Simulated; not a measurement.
# Sc2SnS: from a guess to a relaxed structure

The task: take a trial cell of Sc2SnS to zero force and stress.

Program: an electronic-structure code. Level of theory: DFT PBE, scalar-relativistic, plane waves, PAW. These are calculated values, not measurements.

**1. The system as given**

The structure is trigonal, space group P-3m1 (No. 164). The conventional cell has a = 4.259 Å, b = 4.259 Å, c = 5.534 Å, α = 90.00°, β = 90.00°, γ = 120.00°. Around Sc (site symmetry 3m) lie 3 S at 2.81 Å and 3 Sn at 2.84 Å. Sn (site symmetry -3m) has 2 S at 2.77 Å and 6 Sc at 2.84 Å as nearest neighbours. S (site symmetry -3m) has 2 Sn at 2.77 Å and 6 Sc at 2.81 Å as nearest neighbours.

Coordinates:

```
Sc Sn S
1.0
     4.25858    0.00000    0.00000
    -2.12929    3.68804    0.00000
     0.00000    0.00000    5.53441
Sc Sn S
2 1 1
Direct
  0.33333 0.66667 0.24488
  0.66667 0.33333 0.75512
  0.00000 0.00000 0.50000
  0.00000 0.00000 0.00000
```

The cell is invented: species swapped into a database cell of Bi2PdPt (P-3m1, No. 164), with Sc on the Bi sites, Sn on the Pd sites and S on the Pt sites. Its size is a rough estimate.

**2. The guess as it stands, on a coarse mesh**

Contents of input.yaml:

```yaml
crystal:
  lattice:
    - [4.2585843, 0.0, 0.0]
    - [-2.12929215, 3.68804218, 0.0]
    - [0.0, 0.0, 5.53441303]
  atoms:
    - { symbol: Sc, position: [0.33333333, 0.66666667, 0.24488112] }
    - { symbol: Sc, position: [0.66666667, 0.33333333, 0.75511888] }
    - { symbol: Sn, position: [0.0, 0.0, 0.5] }
    - { symbol: S, position: [0.0, 0.0, 0.0] }
basis:
  ecutwfc: 420
kpoints:
  mp_grid: { grid: [6, 6, 4] }
hamiltonian:
  xc: pbe
scf:
  occupations: { method: gaussian, width: 0.1 }
  lower_state_search: "off"
output:
  forces: true
  stress: true
  eigenvalues: true
```

Started as:

```bash
dft run input.yaml --threads 1 --pin off --max-ram 2560MiB --backend cpu --events-out ev --progress --plain --runs-dir out
```

Log, shortened:

```text
[...]
SCF converged after 6 iterations
Free energy (F): -11201.140516 eV
[...]
E sigma→0 (E₀):  -11201.138331 eV
Entropy (-TS):   -0.004370 eV (-1.093 meV/atom)
Fermi energy:    11.174764 eV
[...]
--- Forces (eV/Å), atoms counted from 1 ---
  atom   1  Sc     0.00000000    -0.00000000    -0.79937876
  atom   2  Sc     0.00000000     0.00000000     0.79937876
  atom   3  Sn     0.00000000    -0.00000000     0.00000000
  atom   4  S      0.00000000     0.00000000     0.00000000
[...]
--- Stress (GPa, compression-positive) ---
       -2.117006       0.000000       0.000000
       -0.000000      -2.117006       0.000000
        0.000000       0.000000       7.406057
  P = ⅓ Tr σ = 1.0573 GPa (10.573 kbar)
--- Band table (eV; the first three rows and the last of 24) ---
  k-point 0: bands = ["-39.0381", "-39.0254", "-17.7301", "-17.7301", "-17.7079", "-17.6962", "-17.6962", "-17.5987", "-10.2728", "-10.2178", "-10.2178", "-10.0524", "-10.0524", "-3.6332", "3.2380", "4.2796", "6.3171", "6.3171", "10.5821", "10.5821", "11.0244", "11.3575", "11.3575", [...]
[...]
```

Run time: 13 s. Hardware: 1 thread of Intel Xeon at 2.50GHz (Skylake/Cascade Lake), shared host; peak memory 0.4 GiB.

From the probe: pressure 1.1 GPa, largest force 0.80 eV/Å, gap on this mesh none (metal). A cheap, loose relaxation comes first.

**3. A loose first relaxation**

Changes to input.yaml since step 2:

```diff
@@ -23 +23,6 @@
   eigenvalues: true
+relax:
+  adjacent_minimum: "off"
+  f_tol: 0.04
+  max_steps: 70
+  cell: { stress_tol: 0.4 }
```

Started as:

```bash
dft run input.yaml --threads 1 --pin off --max-ram 2560MiB --backend cpu --events-out ev --progress --plain --runs-dir out
```

Log:

```text
Warning: RAYON_NUM_THREADS=1 ignored (pool sized by the plan → 1); use --threads N
Engine: dft, x86_64-unknown-linux-gnu
Pseudopotentials: kind: paw
Pseudopotential: Sc, paw, valence charge 11, recommended cutoff 420 eV (normal), Sc.paw
Pseudopotential: Sn, paw, valence charge 14, recommended cutoff 420 eV (normal), Sn.paw
Pseudopotential: S, paw, valence charge 6, recommended cutoff 420 eV (normal), S.paw
Functional definition: PBE
  parameter kappa = 0.804
  parameter beta = 0.06672455060314922
  exchange = pbe_x(kappa = kappa, mu = beta*pi^2/3)
  correlation = pbe_c(beta = beta)
Crystal: 4 atoms, lattice volume = 86.923 Å³
Basis set: ecut = 420 eV, 1693 PW (Γ), exchange–correlation on 60×60×80 points (8 copies of the dense FFT grid, shifted against one another)
Bands: 26, of which v1, the nominal top of the filled ones, is band 21 counted from 1 (20 counted from 0)
Symmetry: 12 space group operations
Space group: P-3m1 (ITA 164), of the structure as read, at distance tolerance 4.4e-5 Å
k-points: 24 of 144
Non-local potential: Sc, projectors of the file, l = 0: 3, l = 1: 2, l = 2: 3, l = 3: 1
Non-local potential: Sn, projectors of the file, l = 0: 2, l = 1: 2, l = 2: 2, l = 3: 2
Non-local potential: S, projectors of the file, l = 0: 2, l = 1: 2, l = 2: 2
PAW form: soft (Blöchl's): semilocal exchange-correlation on the pseudo side does not see the compensation charge
PAW one-centre angular grid: Sc, 590 points (default); XC on 64 Gauss nodes
PAW one-centre angular grid: Sn, 590 points (default); XC on 64 Gauss nodes
PAW one-centre angular grid: S, 110 points (default); XC on 64 Gauss nodes
Initial density: superposition of atomic densities (neutral atoms: chi_scale 0, normalization atom), corrected by the library's trained network
Initial wavefunctions: pseudopotential atomic-orbital guess
Functional: x = pbe(κ = 0.804, μ = 0.2195149727645171), c = pbe(β = 0.06672455060314922)
SCF iter   1: F=—  HF=-11201.152067 eV  |F-HF|=—  |Δ(HF+E_count)|=         —  Δρ=4.65e-3  dr2=5.06e-2  ethr=1.77e-3  ⟨swp⟩=5.8  Hψ=2757  notcnv=0
preconditioner: auto → Resta (q_TF=auto, 2.417 Å⁻¹)  ε∞=7.1  [insulator: Δε(μ)=0.120 eV  Ē_g=6.445 eV  σ=0.100 eV  W_gap=0.60  n_scr=22 (ndim 8)  ℏωp=15.9 eV  f_vac=0.000  D(μ)=0.95/eV (n_scr^D=2)  ε∞_Penn≈7.1]
SCF iter   2: F=—  HF=-11201.143634 eV  |F-HF|=—  |Δ(HF+E_count)|=   8.43e-3  Δρ=2.43e-3  dr2=1.51e-2  ethr=1.20e-4  ⟨swp⟩=1.5  Hψ=835  notcnv=0
SCF iter   3: F=—  HF=-11201.140582 eV  |F-HF|=—  |Δ(HF+E_count)|=   3.05e-3  Δρ=5.63e-4  dr2=6.35e-4  ethr=3.60e-5  ⟨swp⟩=2.0  Hψ=770  notcnv=0
SCF iter   4: F=—  HF=-11201.140495 eV  |F-HF|=—  |Δ(HF+E_count)|=   8.67e-5  Δρ=1.49e-4  dr2=2.56e-5  ethr=1.51e-6  ⟨swp⟩=2.0  Hψ=788  notcnv=0
SCF iter   5: F=—  HF=-11201.140516 eV  |F-HF|=—  |Δ(HF+E_count)|=   2.09e-5  Δρ=3.97e-5  dr2=1.74e-6  ethr=6.10e-8  ⟨swp⟩=3.0  Hψ=1121  notcnv=0  defer=3
SCF iter   6: F=-11201.140516 eV  HF=-11201.140516 eV  |F-HF|=1.19e-8  |Δ(HF+E_count)|=   3.04e-7  Δρ=9.39e-6  dr2=7.93e-8  ethr=2.38e-10  ⟨swp⟩=6.4  Hψ=3055  notcnv=0
SCF 1 converged in 6 iterations: F = -11201.140516 eV  dr2 = 7.93e-8
relax step   1: F+E_penalty+E_count = -11201.14051624 eV  Δ(F+E_penalty+E_count) = +0.000e0 eV  max|allowed force component| = 7.994e-1 eV/Å  Δτ_max = 0.0000 Å  P = +1.057 GPa  Ω = 86.923 Å³  (6 SCF iters, dr2 threshold 1.00e-7 eV, accepted)
Crystal: 4 atoms, lattice volume = 88.157 Å³
Basis set: ecut = 420 eV, 1669 PW (Γ), exchange–correlation on 60×60×80 points (8 copies of the dense FFT grid, shifted against one another)
Initial density: handed on by an earlier stage of this run
Initial wavefunctions: those handed on with the density
iter 1 solved again at ethr=2.49e-3 eV; its pass at ethr=3.10e-3 eV (dr2=1.04e0 eV) is discarded
SCF iter   1: F=—  HF=-11201.638571 eV  |F-HF|=—  |Δ(HF+E_count)|=         —  Δρ=1.64e-2  dr2=1.05e0  ethr=2.49e-3  ⟨swp⟩=1.0  Hψ=4154  notcnv=0
preconditioner: auto → Resta (q_TF=auto, 2.411 Å⁻¹)  ε∞=7.0  [insulator: Δε(μ)=0.137 eV  Ē_g=6.459 eV  σ=0.100 eV  W_gap=0.63  n_scr=22 (ndim 8)  ℏωp=15.8 eV  f_vac=0.000  D(μ)=1.56/eV (n_scr^D=8)  ε∞_Penn≈7.0]
SCF iter   2: F=—  HF=-11201.463189 eV  |F-HF|=—  |Δ(HF+E_count)|=   1.75e-1  Δρ=7.68e-3  dr2=2.39e-1  ethr=2.49e-3  ⟨swp⟩=2.0  Hψ=803  notcnv=0
preconditioner: auto → Kerker (q_TF=auto, 2.411 Å⁻¹)  [metal: Δε(μ)=0.068 eV  Ē_g=6.497 eV  σ=0.100 eV  W_gap=0.34  n_scr=22 (ndim 8)  ℏωp=15.8 eV  f_vac=0.000  D(μ)=1.72/eV (n_scr^D=8)]
SCF iter   3: F=—  HF=-11201.407575 eV  |F-HF|=—  |Δ(HF+E_count)|=   5.56e-2  Δρ=1.34e-3  dr2=6.34e-3  ethr=5.69e-4  ⟨swp⟩=2.0  Hψ=1005  notcnv=0  defer=8
SCF iter   4: F=—  HF=-11201.406013 eV  |F-HF|=—  |Δ(HF+E_count)|=   1.56e-3  Δρ=5.50e-4  dr2=4.70e-4  ethr=1.51e-5  ⟨swp⟩=2.0  Hψ=770  notcnv=0  defer=8
SCF iter   5: F=—  HF=-11201.405914 eV  |F-HF|=—  |Δ(HF+E_count)|=   9.90e-5  Δρ=1.21e-4  dr2=2.10e-5  ethr=1.12e-6  ⟨swp⟩=2.0  Hψ=782  notcnv=0  defer=8
SCF iter   6: F=—  HF=-11201.405967 eV  |F-HF|=—  |Δ(HF+E_count)|=   5.28e-5  Δρ=4.53e-5  dr2=2.53e-6  ethr=5.00e-8  ⟨swp⟩=2.0  Hψ=926  notcnv=0  defer=8
SCF iter   7: F=-11201.405967 eV  HF=-11201.405967 eV  |F-HF|=1.14e-8  |Δ(HF+E_count)|=   2.98e-7  Δρ=1.28e-5  dr2=1.44e-7  ethr=9.52e-10  ⟨swp⟩=8.3  Hψ=3036  notcnv=0
SCF 2 converged in 7 iterations: F = -11201.405967 eV  dr2 = 1.44e-7
relax step   2: F+E_penalty+E_count = -11201.40596676 eV  Δ(F+E_penalty+E_count) = -2.655e-1 eV  max|allowed force component| = 1.659e-1 eV/Å  Δτ_max = 0.1835 Å  P = -2.293 GPa  Ω = 88.157 Å³  energy of the carried Pulay correction = -2.102e-4 eV  (7 SCF iters, dr2 threshold 4.00e-7 eV, accepted)
Crystal: 4 atoms, lattice volume = 84.356 Å³
Basis set: ecut = 420 eV, 1641 PW (Γ), exchange–correlation on 60×60×80 points (8 copies of the dense FFT grid, shifted against one another)
iter 1 solved again at ethr=4.60e-5 eV; its pass at ethr=3.10e-3 eV (dr2=1.93e-2 eV) is discarded
SCF iter   1: F=—  HF=-11201.535793 eV  |F-HF|=—  |Δ(HF+E_count)|=         —  Δρ=4.09e-3  dr2=1.95e-2  ethr=4.60e-5  ⟨swp⟩=1.8  Hψ=3872  notcnv=0
preconditioner: auto → Resta (q_TF=auto, 2.429 Å⁻¹)  ε∞=6.9  [insulator: Δε(μ)=0.143 eV  Ē_g=6.633 eV  σ=0.100 eV  W_gap=0.67  n_scr=22 (ndim 8)  ℏωp=16.2 eV  f_vac=0.000  D(μ)=1.70/eV (n_scr^D=8)  ε∞_Penn≈6.9]
SCF iter   2: F=—  HF=-11201.532503 eV  |F-HF|=—  |Δ(HF+E_count)|=   3.29e-3  Δρ=2.36e-3  dr2=6.26e-3  ethr=4.60e-5  ⟨swp⟩=1.8  Hψ=656  notcnv=0
SCF iter   3: F=—  HF=-11201.531156 eV  |F-HF|=—  |Δ(HF+E_count)|=   1.35e-3  Δρ=3.77e-4  dr2=1.73e-4  ethr=1.49e-5  ⟨swp⟩=2.0  Hψ=788  notcnv=0
SCF iter   4: F=—  HF=-11201.531110 eV  |F-HF|=—  |Δ(HF+E_count)|=   4.58e-5  Δρ=1.23e-4  dr2=1.86e-5  ethr=4.12e-7  ⟨swp⟩=2.0  Hψ=935  notcnv=0
SCF iter   5: F=—  HF=-11201.531113 eV  |F-HF|=—  |Δ(HF+E_count)|=   2.67e-6  Δρ=2.64e-5  dr2=8.10e-7  ethr=4.44e-8  ⟨swp⟩=2.0  Hψ=788  notcnv=0
SCF iter   6: F=-11201.531113 eV  HF=-11201.531113 eV  |F-HF|=3.32e-9  |Δ(HF+E_count)|=   9.05e-8  Δρ=4.40e-6  dr2=1.93e-8  ethr=9.52e-10  ⟨swp⟩=6.5  Hψ=2613  notcnv=0
SCF 3 converged in 6 iterations: F = -11201.531113 eV  dr2 = 1.93e-8
relax step   3: F+E_penalty+E_count = -11201.53111297 eV  Δ(F+E_penalty+E_count) = -1.251e-1 eV  max|allowed force component| = 2.280e-1 eV/Å  Δτ_max = 0.0000 Å  P = +0.856 GPa  Ω = 84.356 Å³  energy of the carried Pulay correction = +4.468e-4 eV  (6 SCF iters, dr2 threshold 4.00e-7 eV, accepted)
[... from here on, the SCF cycles and remarks between the steps are left out ...]
relax step   4: F+E_penalty+E_count = -11201.58899469 eV  Δ(F+E_penalty+E_count) = -5.788e-2 eV  max|allowed force component| = 2.285e-1 eV/Å  Δτ_max = 0.0810 Å  P = +1.182 GPa  Ω = 85.224 Å³  energy of the carried Pulay correction = +2.942e-4 eV  (7 SCF iters, dr2 threshold 4.00e-7 eV, accepted)
relax step   5: F+E_penalty+E_count = -11201.62449137 eV  Δ(F+E_penalty+E_count) = -3.550e-2 eV  max|allowed force component| = 2.162e-1 eV/Å  Δτ_max = 0.0194 Å  P = -0.581 GPa  Ω = 87.361 Å³  energy of the carried Pulay correction = -7.505e-5 eV  (7 SCF iters, dr2 threshold 4.00e-7 eV, accepted)
relax step   6: F+E_penalty+E_count = -11201.85820449 eV  Δ(F+E_penalty+E_count) = -2.337e-1 eV  max|allowed force component| = 6.455e-1 eV/Å  Δτ_max = 0.0593 Å  P = -0.574 GPa  Ω = 86.760 Å³  energy of the carried Pulay correction = +2.784e-5 eV  (7 SCF iters, dr2 threshold 4.00e-7 eV, accepted)
relax step   7: F+E_penalty+E_count = -11202.26363826 eV  Δ(F+E_penalty+E_count) = -4.054e-1 eV  max|allowed force component| = 4.882e-2 eV/Å  Δτ_max = 0.0961 Å  P = -0.159 GPa  Ω = 84.591 Å³  energy of the carried Pulay correction = +4.053e-4 eV  (8 SCF iters, dr2 threshold 4.00e-7 eV, accepted)
relax step   8: F+E_penalty+E_count = -11202.36018386 eV  Δ(F+E_penalty+E_count) = -9.655e-2 eV  max|allowed force component| = 1.864e-2 eV/Å  Δτ_max = 0.0002 Å  P = -0.274 GPa  Ω = 82.884 Å³  energy of the carried Pulay correction = +7.091e-4 eV  (6 SCF iters, dr2 threshold 4.00e-7 eV, accepted)
relax step   9: F+E_penalty+E_count = -11202.34750041 eV  Δ(F+E_penalty+E_count) = +1.268e-2 eV  max|allowed force component| = 2.747e-1 eV/Å  Δτ_max = 0.0189 Å  P = +1.814 GPa  Ω = 81.480 Å³  energy of the carried Pulay correction = +9.636e-4 eV  (6 SCF iters, dr2 threshold 4.00e-7 eV, rejected (line search))
relax step  10: F+E_penalty+E_count = -11202.36057521 eV  Δ(F+E_penalty+E_count) = -3.914e-4 eV  max|allowed force component| = 5.289e-5 eV/Å  Δτ_max = 0.0011 Å  P = +0.022 GPa  Ω = 82.720 Å³  energy of the carried Pulay correction = +7.386e-4 eV  (7 SCF iters, accepted)
relax step  11: F+E_penalty+E_count = -11202.50179086 eV  Δ(F+E_penalty+E_count) = -1.412e-1 eV  max|allowed force component| = 8.727e-4 eV/Å  Δτ_max = 0.0000 Å  P = +2.085 GPa  Ω = 82.720 Å³  stress off target by 5.92e0 GPa  SCF on the basis re-selected at this cell (its energy is not comparable with the rows above)  (7 SCF iters)
relax step  12: F+E_penalty+E_count = -11202.54572509 eV  Δ(F+E_penalty+E_count) = -4.393e-2 eV  max|allowed force component| = 3.380e-3 eV/Å  Δτ_max = 0.0018 Å  P = +1.154 GPa  Ω = 83.416 Å³  energy of the carried Pulay correction = -1.137e-4 eV  (6 SCF iters, dr2 threshold 4.00e-7 eV, accepted)
relax step  13: F+E_penalty+E_count = -11202.57049562 eV  Δ(F+E_penalty+E_count) = -2.477e-2 eV  max|allowed force component| = 1.656e-2 eV/Å  Δτ_max = 0.0020 Å  P = -0.164 GPa  Ω = 84.500 Å³  energy of the carried Pulay correction = -2.890e-4 eV  (6 SCF iters, dr2 threshold 4.00e-7 eV, accepted)
Basis set: ecut = 420 eV, 1639 PW (Γ), exchange–correlation on 48×48×108 points (8 copies of the dense FFT grid, shifted against one another)
iter 1 solved again at ethr=1.61e-8 eV; its pass at ethr=3.10e-3 eV (dr2=6.76e-6 eV) is discarded
SCF iter   1: F=—  HF=-11202.570699 eV  |F-HF|=—  |Δ(HF+E_count)|=         —  Δρ=5.00e-5  dr2=2.75e-7  ethr=1.61e-8  ⟨swp⟩=3.8  Hψ=4589  notcnv=0
preconditioner: auto → Kerker (q_TF=auto, 2.428 Å⁻¹)  [metal: Δε(μ)=0.079 eV  Ē_g=6.570 eV  σ=0.100 eV  W_gap=0.40  n_scr=22 (ndim 8)  ℏωp=16.2 eV  f_vac=0.000  D(μ)=2.26/eV (n_scr^D=22)]
SCF iter   2: F=—  HF=-11202.570798 eV  |F-HF|=—  |Δ(HF+E_count)|=   9.90e-5  Δρ=2.62e-5  dr2=7.49e-8  ethr=6.55e-10  ⟨swp⟩=2.8  Hψ=1136  notcnv=0
iter 3 did not close the SCF: its close was put off for the readings that it lacked (scf_convergence_deferred on its scf_iter line)
SCF iter   3: F=-11202.570798 eV  HF=-11202.570798 eV  |F-HF|=1.62e-9  |Δ(HF+E_count)|=   2.39e-7  Δρ=2.56e-6  dr2=1.41e-9  ethr=1.78e-10  ⟨swp⟩=2.0  Hψ=1115  notcnv=0
iter 4 did not close the SCF: its close was put off for the readings that it lacked (scf_convergence_deferred on its scf_iter line)
SCF iter   4: F=-11202.570798 eV  HF=-11202.570798 eV  |F-HF|=1.82e-12  |Δ(HF+E_count)|=   1.91e-9  Δρ=3.55e-7  dr2=9.79e-11  ethr=3.37e-12  ⟨swp⟩=2.0  Hψ=801  notcnv=0
iter 5 did not close the SCF: its close was put off for the readings that it lacked (scf_convergence_deferred on its scf_iter line)
SCF iter   5: F=-11202.570798 eV  HF=-11202.570798 eV  |F-HF|=7.28e-12  |Δ(HF+E_count)|=  1.46e-11  Δρ=9.57e-8  dr2=1.11e-11  ethr=1.00e-12  ⟨swp⟩=1.0  Hψ=624  notcnv=0
SCF iter   6: F=-11202.570798 eV  HF=-11202.570798 eV  |F-HF|=1.82e-12  |Δ(HF+E_count)|=  1.82e-12  Δρ=2.97e-8  dr2=1.23e-12  ethr=1.00e-12  ⟨swp⟩=1.9  Hψ=1406  notcnv=0
SCF 14 converged in 6 iterations: F = -11202.570798 eV  dr2 = 1.23e-12
relax step  14: F+E_penalty+E_count = -11202.57079843 eV  Δ(F+E_penalty+E_count) = -3.028e-4 eV  max|allowed force component| = 1.657e-2 eV/Å  Δτ_max = 0.0000 Å  P = -0.166 GPa  Ω = 84.500 Å³  stress off target by 2.64e-1 GPa  SCF on the basis re-selected at this cell (its energy is not comparable with the rows above)  (6 SCF iters)
basis re-selected at this cell: Δ(F+E_penalty+E_count) = -3.028e-4 eV, ΔP = -0.002 GPa vs the last step (what re-selecting the basis moved, of the pressure what is left beyond the Pulay correction that the steps carried, after the strain that the cell walked since its last selection, with what the two solves' SCF thresholds leave and, on support functions, any second-order correction that the steps lacked; it is no measure of the basis error at this ecutwfc). The dense FFT grid was sized anew with the basis: this SCF ran on 24×24×54 points, the steps before it on 25×25×50, so part of this shift can come from that change (see relax.cell in the input reference). This SCF's stress stands 2.64e-1 GPa from its target on what of the cell is left free (relax.cell.stress_tol is 4.00e-1 GPa) and its largest allowed force component is 1.66e-2 eV/Å (relax.f_tol is 4.00e-2 eV/Å): within both
SCF converged after 6 iterations
Free energy (F): -11202.570798 eV
Harris-Foulkes:  -11202.570798 eV  (|F-HF|=1.82e-12)
Internal energy: -11202.559500 eV  (E = F + TS)
E sigma→0 (E₀):  -11202.565149 eV
Entropy (-TS):   -0.011298 eV (-2.825 meV/atom)
Fermi energy:    11.276174 eV
--- Per-component energies (eV) ---
  E_band       = -364.972355
  E_kinetic    = 822.796460
  E_local      = -2528.873063  (includes V_loc(G=0)·N_el)
  E_nonlocal   = 161.385889
  E_hartree    = 1110.310306
  E_xc         = -691.705846
  E_vxc        = -446.544511  (∫ρ·V_xc dr)
  E_paw        = -6648.785937  (= ΣΔE_a)
  E_vpaw       = -594.357773  (= ΣTr[D̂ρ^β])
  E_aug_tail   = 0.000022  (compensation charges beyond the density's cutoff)
  E_ewald      = -3427.687331
  E_smearing   = -0.011298  (= −TS)
  E_closure    = -0.000000  (closes the sum)
  Σ components = -11202.570798   (vs F -11202.570798, Δ=0.00e0)
--- Forces (eV/Å), atoms counted from 1 ---
  atom   1  Sc     0.00000000     0.00000000     0.01656986
  atom   2  Sc     0.00000000    -0.00000000    -0.01656986
  atom   3  Sn     0.00000000     0.00000000     0.00000000
  atom   4  S      0.00000000     0.00000000     0.00000000
  max |Σ_I F_I| component: 3.47e-18 eV/Å
--- Stress (GPa, compression-positive) ---
       -0.263593       0.000000       0.000000
        0.000000      -0.263593       0.000000
        0.000000       0.000000       0.030645
  P = ⅓ Tr σ = -0.1655 GPa (-1.655 kbar)
--- Band table (eV; the first three rows and the last of 24) ---
  k-point 0: bands = ["-38.6277", "-38.6175", "-17.4013", "-17.2798", "-17.2087", "-17.2087", "-17.1992", "-17.1992", "-10.0179", "-10.0179", "-9.9021", "-9.8920", "-9.8920", "-3.5557", "2.1370", "4.7677", "7.4088", "7.4088", "9.2201", "10.6467", "11.8927", "11.8927", "12.3494", "12.3494", "12.8347", "12.8347"]
  k-point 1: bands = ["-38.6276", "-38.6175", "-17.3998", "-17.2813", "-17.2084", "-17.2084", "-17.1994", "-17.1994", "-10.0179", "-10.0179", "-9.9020", "-9.8920", "-9.8920", "-3.5517", "2.0387", "5.0960", "7.4091", "7.4091", "8.4402", "11.1430", "11.8107", "11.8107", "12.3534", "12.3534", "12.9886", "12.9886"]
  k-point 2: bands = ["-38.6276", "-38.6176", "-17.3982", "-17.2830", "-17.2082", "-17.2082", "-17.1997", "-17.1997", "-10.0179", "-10.0179", "-9.9020", "-9.8920", "-9.8920", "-3.5477", "1.9514", "5.5011", "7.4095", "7.4095", "7.7796", "11.4047", "11.7428", "11.7428", "12.3622", "12.3622", "13.0488", "13.1286"]
  k-point 23: bands = ["-38.6060", "-38.6060", "-17.3483", "-17.3307", "-17.3307", "-17.3019", "-17.2755", "-17.2755", "-9.9765", "-9.9765", "-9.9190", "-9.9190", "-9.8458", "-2.7295", "5.1724", "5.4032", "5.4032", "6.5730", "8.7857", "8.7857", "9.6226", "11.6599", "11.6599", "13.2243", "13.2243", "13.6769"]
--- Relaxed structure (12 steps of the walk, 11 accepted, 2 SCFs on fresh bases) ---
  F+E_penalty+E_count = -11202.57079843 eV   max|allowed force component| = 1.657e-2 eV/Å   (the final SCF, on the basis selected at the relaxed cell)
  cell:  # Å, volume = 84.4996 Å³
    - [3.5589479614175903, 0.0, -4.937383950847535e-34]
    - [-1.7794739807087951, 3.082139345334473, 2.4686919754237676e-34]
    - [-6.41657418902408e-34, 0.0, 7.7033717824541315]
  atoms:
    - { symbol: Sc, position: [0.33333333333333326, 0.6666666666666665, 0.19390774901028437] }
    - { symbol: Sc, position: [0.6666666666666666, 0.33333333333333326, 0.8060922509897154] }
    - { symbol: Sn, position: [-3.497308826811971e-34, 9.573837251776516e-35, 0.49999999999999994] }
    - { symbol: S, position: [-3.7413413757555582e-34, -4.3517442053529644e-35, -4.118046071574423e-84] }
```

Wall time 3.1 min (1 thread of Intel Xeon at 2.50GHz (Skylake/Cascade Lake), shared host); peak memory 0.42 GiB.

Relaxation path:

```csv
step,energy from step 1 (eV/cell),largest force component (eV/Å),pressure (GPa),volume (Å³)
1,0.0000,0.7994,1.06,86.92
2,-0.2655,0.1659,-2.29,88.16
3,-0.3906,0.2280,0.86,84.36
4,-0.4485,0.2285,1.18,85.22
5,-0.4840,0.2162,-0.58,87.36
6,-0.7177,0.6455,-0.57,86.76
7,-1.1231,0.0488,-0.16,84.59
8,-1.2197,0.0186,-0.27,82.88
9,-1.2070,0.2747,1.81,81.48
10,-1.2201,0.0001,0.02,82.72
11,-1.3613,0.0009,2.08,82.72
12,-1.4052,0.0034,1.15,83.42
13,-1.4300,0.0166,-0.16,84.50
14,-1.4303,0.0166,-0.17,84.50
```

Step 1 is the start. Steps 11, 14 each repeat the geometry before them on a plane-wave basis chosen anew, so the energy can jump there without any move. Step 9 was tried and not accepted.

|  | before | after | change |
| --- | --- | --- | --- |
| a (Å) | 4.259 | 3.559 | -16.4 % |
| b (Å) | 4.259 | 3.559 | -16.4 % |
| c (Å) | 5.534 | 7.703 | +39.2 % |
| volume (Å³/atom) | 21.73 | 21.12 | -2.8 % |
| shortest distance (Å) | 2.767 | 2.540 | -8.2 % |
| space group (0.01 Å) | P-3m1 | P-3m1 | same |

Forces and stress were held to the start's 12 operations: a distortion of lower symmetry was not tested.

[end of part 1 of 2]
